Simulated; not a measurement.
**TiAu: a two-dimensional strain map**

Aim: for TiAu, map the energy over biaxial and axial strain.

Program: an electronic-structure code. Level of theory: DFT PBEsol, scalar-relativistic, plane waves, PAW. These are calculated values, not measurements.

## (1) The structure to begin with

It takes space group Pm-3m (No. 221, cubic). The conventional cell has a = 3.254 Å, b = 3.254 Å, c = 3.254 Å, α = 90.00°, β = 90.00°, γ = 90.00°. Ti (site symmetry m-3m) is surrounded by 8 Au at 2.82 Å. Around Au (site symmetry m-3m) lie 8 Ti at 2.82 Å.

Structure file:

```
CELL_PARAMETERS angstrom
3.25400 0.00000 0.00000
0.00000 3.25400 0.00000
0.00000 0.00000 3.25400
ATOMIC_POSITIONS crystal
Ti 0.50000 0.50000 0.50000
Au 0.00000 0.00000 0.00000
```

The cell is taken as given, not relaxed at this level.

## (2) The reference cell

The reference gives a free energy of -15481.6756 eV, pressure -4.88 GPa, largest force 0.000 eV/Å and gap on the mesh none (metal). It was computed beforehand with the settings of the runs below.

## (3) Next: a two-dimensional strain map

The cell is strained by p along both x and y and by q along z, with fractional coordinates fixed.

## (4) At p = -0.080, q = -0.080

input.yaml

```yaml
crystal:
  lattice:
    - [2.99368, 0.0, 0.0]
    - [0.0, 2.99368, 0.0]
    - [0.0, 0.0, 2.99368]
  atoms:
    - { symbol: Ti, position: [0.5, 0.5, 0.5] }
    - { symbol: Au, position: [0.0, 0.0, 0.0] }
basis:
  ecutwfc: 420
kpoints:
  mp_grid: { grid: [14, 14, 14] }
hamiltonian:
  xc: pbesol
scf:
  occupations: { method: gaussian, width: 0.15 }
output:
  forces: true
  stress: true
  eigenvalues: true
```

Command:

```bash
$ dft run input.yaml --threads 1 --pin off --max-ram 2560MiB --backend cpu --events-out ev --progress --plain --runs-dir out
```

The program printed, shortened:

```text
Warning: RAYON_NUM_THREADS=1 ignored (pool sized by the plan → 1); use --threads N
[...]
Pseudopotentials: kind: paw
Pseudopotential: Ti, paw, valence charge 12, recommended cutoff 420 eV (normal), Ti.paw
Pseudopotential: Au, paw, valence charge 19, recommended cutoff 420 eV (normal), Au.paw
Functional definition: PBEsol
[...]
Crystal: 2 atoms, lattice volume = 26.830 Å³
Basis set: ecut = 420 eV, 515 PW (Γ), exchange–correlation on 48×48×48 points (8 copies of the dense FFT grid, shifted against one another)
Bands: 20, of which v1, the nominal top of the filled ones, is band 16 counted from 1 (15 counted from 0)
Symmetry: 48 space group operations
Space group: Pm-3m (ITA 221), of the structure as read, at distance tolerance 3.0e-5 Å
[...]
SCF converged after 6 iterations
Free energy (F): -15480.747004 eV
[...]
E sigma→0 (E₀):  -15480.731107 eV
Entropy (-TS):   -0.031793 eV (-15.897 meV/atom)
Fermi energy:    23.318161 eV
[...]
--- Forces (eV/Å), atoms counted from 1 ---
  atom   1  Ti     0.00000000    -0.00000000    -0.00000000
  atom   2  Au    -0.00000000     0.00000000    -0.00000000
[...]
--- Stress (GPa, compression-positive) ---
       56.957985       0.000000      -0.000000
        0.000000      56.957985       0.000000
       -0.000000       0.000000      56.957985
  P = ⅓ Tr σ = 56.9580 GPa (569.580 kbar)
--- Band table (eV; the first three rows and the last of 120) ---
  k-point 0: bands = ["-83.9060", "-35.2777", "-35.2777", "-35.2777", "-33.4467", "-9.7319", "-9.7319", "-9.7319", "12.8548", "15.0383", "15.0383", "17.9898", "17.9898", "17.9898", "23.7282", "23.7282", "26.1042", "26.1042", "26.1042", "31.2633"]
[...]
```

It took 5.8 s on 1 thread of Arm Neoverse N1, shared host; peak memory 0.34 GiB.

## (5) Point p = -0.080, q = 0.000

Edit input.yaml of step 4 so:

```diff
@@ -4,3 +4,3 @@
     - [0.0, 2.99368, 0.0]
-    - [0.0, 0.0, 2.99368]
+    - [0.0, 0.0, 3.254]
   atoms:
@@ -20 +20,5 @@
   eigenvalues: true
+  write_density: true
+  write_potential: true
+  elf: true
+  volumetric_format: npy
```

Command:

```bash
$ dft run input.yaml --threads 1 --pin off --max-ram 2560MiB --backend cpu --events-out ev --progress --plain --runs-dir out
```

The program printed, shortened:

```text
[...]
SCF converged after 6 iterations
Free energy (F): -15481.386875 eV
[...]
E sigma→0 (E₀):  -15481.370869 eV
Entropy (-TS):   -0.032011 eV (-16.005 meV/atom)
Fermi energy:    21.085873 eV
[...]
--- Forces (eV/Å), atoms counted from 1 ---
  atom   1  Ti     0.00000000    -0.00000000     0.00000000
  atom   2  Au    -0.00000000     0.00000000     0.00000000
[...]
--- Stress (GPa, compression-positive) ---
       26.600725       0.000000       0.000000
        0.000000      26.600725       0.000000
        0.000000       0.000000      31.978654
  P = ⅓ Tr σ = 28.3934 GPa (283.934 kbar)
--- Band table (eV; the first three rows and the last of 288) ---
  k-point 0: bands = ["-85.7917", "-37.1652", "-37.1394", "-37.1394", "-35.7806", "-12.1749", "-12.0043", "-12.0043", "11.2264", "13.5586", "13.5977", "16.0226", "16.0226", "16.4490", "21.1810", "21.7107", "23.6171", "23.6171", "23.6813", "26.9450"]
[...]
```

Run time: 18 s. Hardware: 1 thread of Arm Neoverse N1, shared host; peak memory 0.42 GiB.

Density in a lattice plane of the grid's cell (edges 2.99 and 3.25 Å, at 0.000 of the third edge), which holds Au.

Ten even steps from ' ' (0.19 e/Å³) to '@' (15.10 e/Å³):
```
@@%%##++--::..                  ..::--++##%%
##**++==--..                      ..--==++**
++====--::..                      ..::--====
--::::....                          ....::::
......                                  ....
                                            
                                            
                                            
                                            
                                            
                                            
                                            
                                            
                                            
......                                  ....
--::::....                          ....::::
++====--::..                      ..::--====
##**++==--..                      ..--==++**
@@%%##++--::..                  ..::--++##%%
@@@@##**==::..                  ..::==**##@@
```
Columns run along the first of these edges and rows up along the second, over one cell in 22 and 20 even steps from the bottom left corner. Atoms in the plane (fractional): Au at (0.00, 0.00).

ELF in the same plane.

Ten even steps from ' ' (0.24) to '@' (0.80):
```
@@%%##**++==--::..          ..::--==++**##%%
####**++++==--....          ....--==++++**##
****++++==--::..................::--==++++**
++++====--::......................::--====++
==----::::::....::::......::::....::::::----
::::::......::::::::......::::::::......::::
............::::::..........::::::..........
    ........::......      ......::........  
    ..............          ..............  
      ..........              ..........    
    ..............          ..............  
    ........::......      ......::........  
............::::::..........::::::..........
::::::......::::::::......::::::::......::::
==----::::::....::::......::::....::::::----
++++====--::......................::--====++
****++++==--::..................::--==++++**
####**++++==--....          ....--==++++**##
@@%%##**++==--::..          ..::--==++**##%%
@@@@%%##**++==::..          ..::==++**##%%@@
```
Columns run along the first of these edges and rows up along the second, over one cell in 22 and 20 even steps from the bottom left corner. Atoms in the plane (fractional): Au at (0.00, 0.00).

Both are smooth fields of the valence electrons: close to the nuclei they are not physical.

## (6) At p = -0.080, q = 0.080

Edit input.yaml of step 5 so:

```diff
@@ -4,3 +4,3 @@
     - [0.0, 2.99368, 0.0]
-    - [0.0, 0.0, 3.254]
+    - [0.0, 0.0, 3.51432]
   atoms:
```

Command:

```bash
$ dft run input.yaml --threads 1 --pin off --max-ram 2560MiB --backend cpu --events-out ev --progress --plain --runs-dir out
```

The program printed:

```text
[... 32 lines left out ...]
SCF 1 converged in 6 iterations: F = -15481.706524 eV  dr2 = 1.80e-9
SCF converged after 6 iterations
Free energy (F): -15481.706524 eV
Harris-Foulkes:  -15481.706524 eV  (|F-HF|=7.99e-10)
Internal energy: -15481.674087 eV  (E = F + TS)
E sigma→0 (E₀):  -15481.690305 eV
Entropy (-TS):   -0.032437 eV (-16.219 meV/atom)
Fermi energy:    19.156468 eV
--- Per-component energies (eV) ---
  E_band       = -347.356001
  E_kinetic    = 879.526949
  E_local      = -2492.282125  (includes V_loc(G=0)·N_el)
  E_nonlocal   = 83.106144
  E_hartree    = 1056.840108
  E_xc         = -326.050558
  E_vxc        = -399.810118  (∫ρ·V_xc dr)
  E_paw        = -10586.324739  (= ΣΔE_a)
  E_vpaw       = -531.576811  (= ΣTr[D̂ρ^β])
  E_aug_tail   = 0.001429  (compensation charges beyond the density's cutoff)
  E_ewald      = -4096.940158
  E_core_change = 0.448863  (= ΣΔE_core)
  E_smearing   = -0.032437  (= −TS)
  E_closure    = -0.000000  (closes the sum)
  Σ components = -15481.706524   (vs F -15481.706524, Δ=0.00e0)
--- Forces (eV/Å), atoms counted from 1 ---
  atom   1  Ti     0.00000000     0.00000000     0.00000000
  atom   2  Au    -0.00000000     0.00000000     0.00000000
  max |Σ_I F_I| component: 4.69e-29 eV/Å
--- Stress (GPa, compression-positive) ---
        6.627698       0.000000       0.000000
        0.000000       6.627698       0.000000
        0.000000       0.000000      12.902596
  P = ⅓ Tr σ = 8.7193 GPa (87.193 kbar)
--- Band table (eV; the first three rows and the last of 288) ---
  k-point 0: bands = ["-87.4158", "-38.7877", "-38.7435", "-38.7435", "-37.7684", "-14.2024", "-13.9518", "-13.9518", "9.8493", "12.2482", "12.3210", "14.4232", "14.4232", "15.0740", "19.0406", "19.7931", "21.5223", "21.5223", "21.6641", "23.4003"]
  k-point 1: bands = ["-87.4158", "-38.7893", "-38.7434", "-38.7434", "-37.7670", "-14.2064", "-13.9519", "-13.9519", "9.9216", "12.2663", "12.3665", "14.4255", "14.4255", "15.0812", "18.9937", "19.7386", "21.4220", "21.4220", "21.6476", "23.0862"]
  k-point 2: bands = ["-87.4158", "-38.7938", "-38.7433", "-38.7433", "-37.7629", "-14.2174", "-13.9520", "-13.9520", "10.1316", "12.3179", "12.5027", "14.4323", "14.4323", "15.1014", "18.8622", "19.5335", "21.1620", "21.1620", "21.6013", "22.3657"]
  k-point 287: bands = ["-87.4113", "-38.8109", "-38.8109", "-38.7837", "-37.7044", "-14.2106", "-14.2050", "-14.2050", "12.6332", "13.1672", "13.1672", "15.3622", "16.2251", "16.8362", "17.2039", "17.2039", "21.2780", "22.2521", "22.4518", "26.8572"]
```

Wall time 19 s (1 thread of Arm Neoverse N1, shared host); peak memory 0.43 GiB.

Density in a lattice plane of the grid's cell (edges 2.99 and 3.51 Å, at 0.000 of the third edge), which holds Au.

Values in e/Å³, 12 rows by 10 columns:
```
11.54  8.83  4.27  1.23  0.39  0.28  0.39  1.23  4.27  8.83
 5.84  4.41  1.90  0.67  0.31  0.25  0.31  0.67  1.90  4.41
 1.77  1.33  0.70  0.39  0.25  0.22  0.25  0.39  0.70  1.33
 0.46  0.41  0.31  0.25  0.21  0.19  0.21  0.25  0.31  0.41
 0.24  0.23  0.21  0.19  0.18  0.18  0.18  0.19  0.21  0.23
 0.18  0.18  0.18  0.18  0.18  0.18  0.18  0.18  0.18  0.18
 0.24  0.23  0.21  0.19  0.18  0.18  0.18  0.19  0.21  0.23
 0.46  0.41  0.31  0.25  0.21  0.19  0.21  0.25  0.31  0.41
 1.77  1.33  0.70  0.39  0.25  0.22  0.25  0.39  0.70  1.33
 5.84  4.41  1.90  0.67  0.31  0.25  0.31  0.67  1.90  4.41
11.54  8.83  4.27  1.23  0.39  0.28  0.39  1.23  4.27  8.83
15.08 11.42  5.61  1.61  0.43  0.29  0.43  1.61  5.61 11.42
```
Columns run along the first of these edges and rows up along the second, over one cell in 10 and 12 even steps from the bottom left corner. Atoms in the plane (fractional): Au at (0.00, 0.00).

ELF in the same plane.

Ten even steps from '0' (0.23) to '9' (0.80):
```
98765421000001245678
77654321000001234567
66543211111111123456
54432211111111122344
33222122221222212223
11111222222222221111
11112222111112222111
11112211111111122111
11111111000001111111
11111110000000111111
11111111000001111111
11112211111111122111
11112222111112222111
11111222222222221111
33222122221222212223
54432211111111122344
66543211111111123456
77654321000001234567
98765421000001245678
99865431000001345689
```
Columns run along the first of these edges and rows up along the second, over one cell in 20 and 20 even steps from the bottom left corner. Atoms in the plane (fractional): Au at (0.00, 0.00).

Both are smooth fields of the valence electrons: close to the nuclei they are not physical.

## (7) At p = 0.000, q = -0.080

Edit input.yaml of step 6 so:

```diff
@@ -2,5 +2,5 @@
   lattice:
-    - [2.99368, 0.0, 0.0]
-    - [0.0, 2.99368, 0.0]
-    - [0.0, 0.0, 3.51432]
+    - [3.254, 0.0, 0.0]
+    - [0.0, 3.254, 0.0]
+    - [0.0, 0.0, 2.99368]
   atoms:
@@ -20,5 +20 @@
   eigenvalues: true
-  write_density: true
-  write_potential: true
-  elf: true
-  volumetric_format: npy
```

Command:

```bash
$ dft run input.yaml --threads 1 --pin off --max-ram 2560MiB --backend cpu --events-out ev --progress --plain --runs-dir out
```

The program printed, shortened:

```text
[...]
SCF converged after 6 iterations
Free energy (F): -15481.660290 eV
[...]
E sigma→0 (E₀):  -15481.643254 eV
Entropy (-TS):   -0.034073 eV (-17.037 meV/atom)
Fermi energy:    19.060820 eV
[...]
--- Forces (eV/Å), atoms counted from 1 ---
  atom   1  Ti     0.00000000     0.00000000     0.00000000
  atom   2  Au    -0.00000000    -0.00000000     0.00000000
[...]
--- Stress (GPa, compression-positive) ---
        9.236297       0.000000       0.000000
        0.000000       9.236297       0.000000
        0.000000       0.000000       7.765221
  P = ⅓ Tr σ = 8.7459 GPa (87.459 kbar)
--- Band table (eV; the first three rows and the last of 288) ---
  k-point 0: bands = ["-87.5000", "-38.8559", "-38.8559", "-38.8368", "-37.9829", "-14.3269", "-14.3269", "-14.1319", "9.7860", "12.1948", "12.2559", "14.1610", "14.6053", "14.6053", "19.1085", "19.6306", "21.2546", "21.3518", "21.3518", "25.3189"]
[...]
```

It took 13 s on 1 thread of Arm Neoverse N1, shared host; peak memory 0.42 GiB.

## (8) p = 0.000, q = 0.080

Edit input.yaml of step 7 so:

```diff
@@ -4,3 +4,3 @@
     - [0.0, 3.254, 0.0]
-    - [0.0, 0.0, 2.99368]
+    - [0.0, 0.0, 3.51432]
   atoms:
```

Command:

```bash
$ dft run input.yaml --threads 1 --pin off --max-ram 2560MiB --backend cpu --events-out ev --progress --plain --runs-dir out
```

The program printed, shortened:

```text
[...]
SCF converged after 6 iterations
Free energy (F): -15481.516723 eV
[...]
E sigma→0 (E₀):  -15481.493735 eV
Entropy (-TS):   -0.045977 eV (-22.988 meV/atom)
Fermi energy:    15.590180 eV
[...]
--- Forces (eV/Å), atoms counted from 1 ---
  atom   1  Ti     0.00000000    -0.00000000    -0.00000000
  atom   2  Au    -0.00000000     0.00000000     0.00000000
[...]
--- Stress (GPa, compression-positive) ---
      -14.071843      -0.000000       0.000000
       -0.000000     -14.071843      -0.000000
        0.000000      -0.000000     -12.888460
  P = ⅓ Tr σ = -13.6774 GPa (-136.774 kbar)
--- Band table (eV; the first three rows and the last of 288) ---
  k-point 0: bands = ["-90.4296", "-41.7860", "-41.7663", "-41.7663", "-41.7537", "-18.1057", "-17.9921", "-17.9921", "7.4013", "9.8581", "9.8799", "11.4289", "11.4289", "11.6938", "15.6567", "15.9554", "17.3321", "17.3321", "17.4081", "20.6204"]
[...]
```

Run time: 15 s. Hardware: 1 thread of Arm Neoverse N1, shared host; peak memory 0.44 GiB.

## (9) At p = 0.080, q = -0.080

Edit input.yaml of step 8 so:

```diff
@@ -2,5 +2,5 @@
   lattice:
-    - [3.254, 0.0, 0.0]
-    - [0.0, 3.254, 0.0]
-    - [0.0, 0.0, 3.51432]
+    - [3.51432, 0.0, 0.0]
+    - [0.0, 3.51432, 0.0]
+    - [0.0, 0.0, 2.99368]
   atoms:
```

Command:

```bash
$ dft run input.yaml --threads 1 --pin off --max-ram 2560MiB --backend cpu --events-out ev --progress --plain --runs-dir out
```

The program printed, shortened:

```text
[...]
SCF converged after 6 iterations
Free energy (F): -15481.542048 eV
[...]
E sigma→0 (E₀):  -15481.523237 eV
Entropy (-TS):   -0.037621 eV (-18.811 meV/atom)
Fermi energy:    15.702056 eV
[...]
--- Forces (eV/Å), atoms counted from 1 ---
  atom   1  Ti     0.00000000     0.00000000     0.00000000
  atom   2  Au     0.00000000     0.00000000     0.00000000
[...]
--- Stress (GPa, compression-positive) ---
      -13.039345       0.000000       0.000000
        0.000000     -13.039345       0.000000
        0.000000       0.000000     -13.531942
  P = ⅓ Tr σ = -13.2035 GPa (-132.035 kbar)
--- Band table (eV; the first three rows and the last of 288) ---
  k-point 0: bands = ["-90.3507", "-41.6981", "-41.6981", "-41.6713", "-41.5560", "-17.9295", "-17.9295", "-17.6045", "7.4526", "9.7991", "9.9771", "11.2038", "11.9089", "11.9089", "15.4899", "16.2612", "17.4400", "17.6813", "17.6813", "20.7068"]
[...]
```

It took 15 s on 1 thread of Arm Neoverse N1, shared host; peak memory 0.44 GiB.

(Part 1 of 3 ends here.)
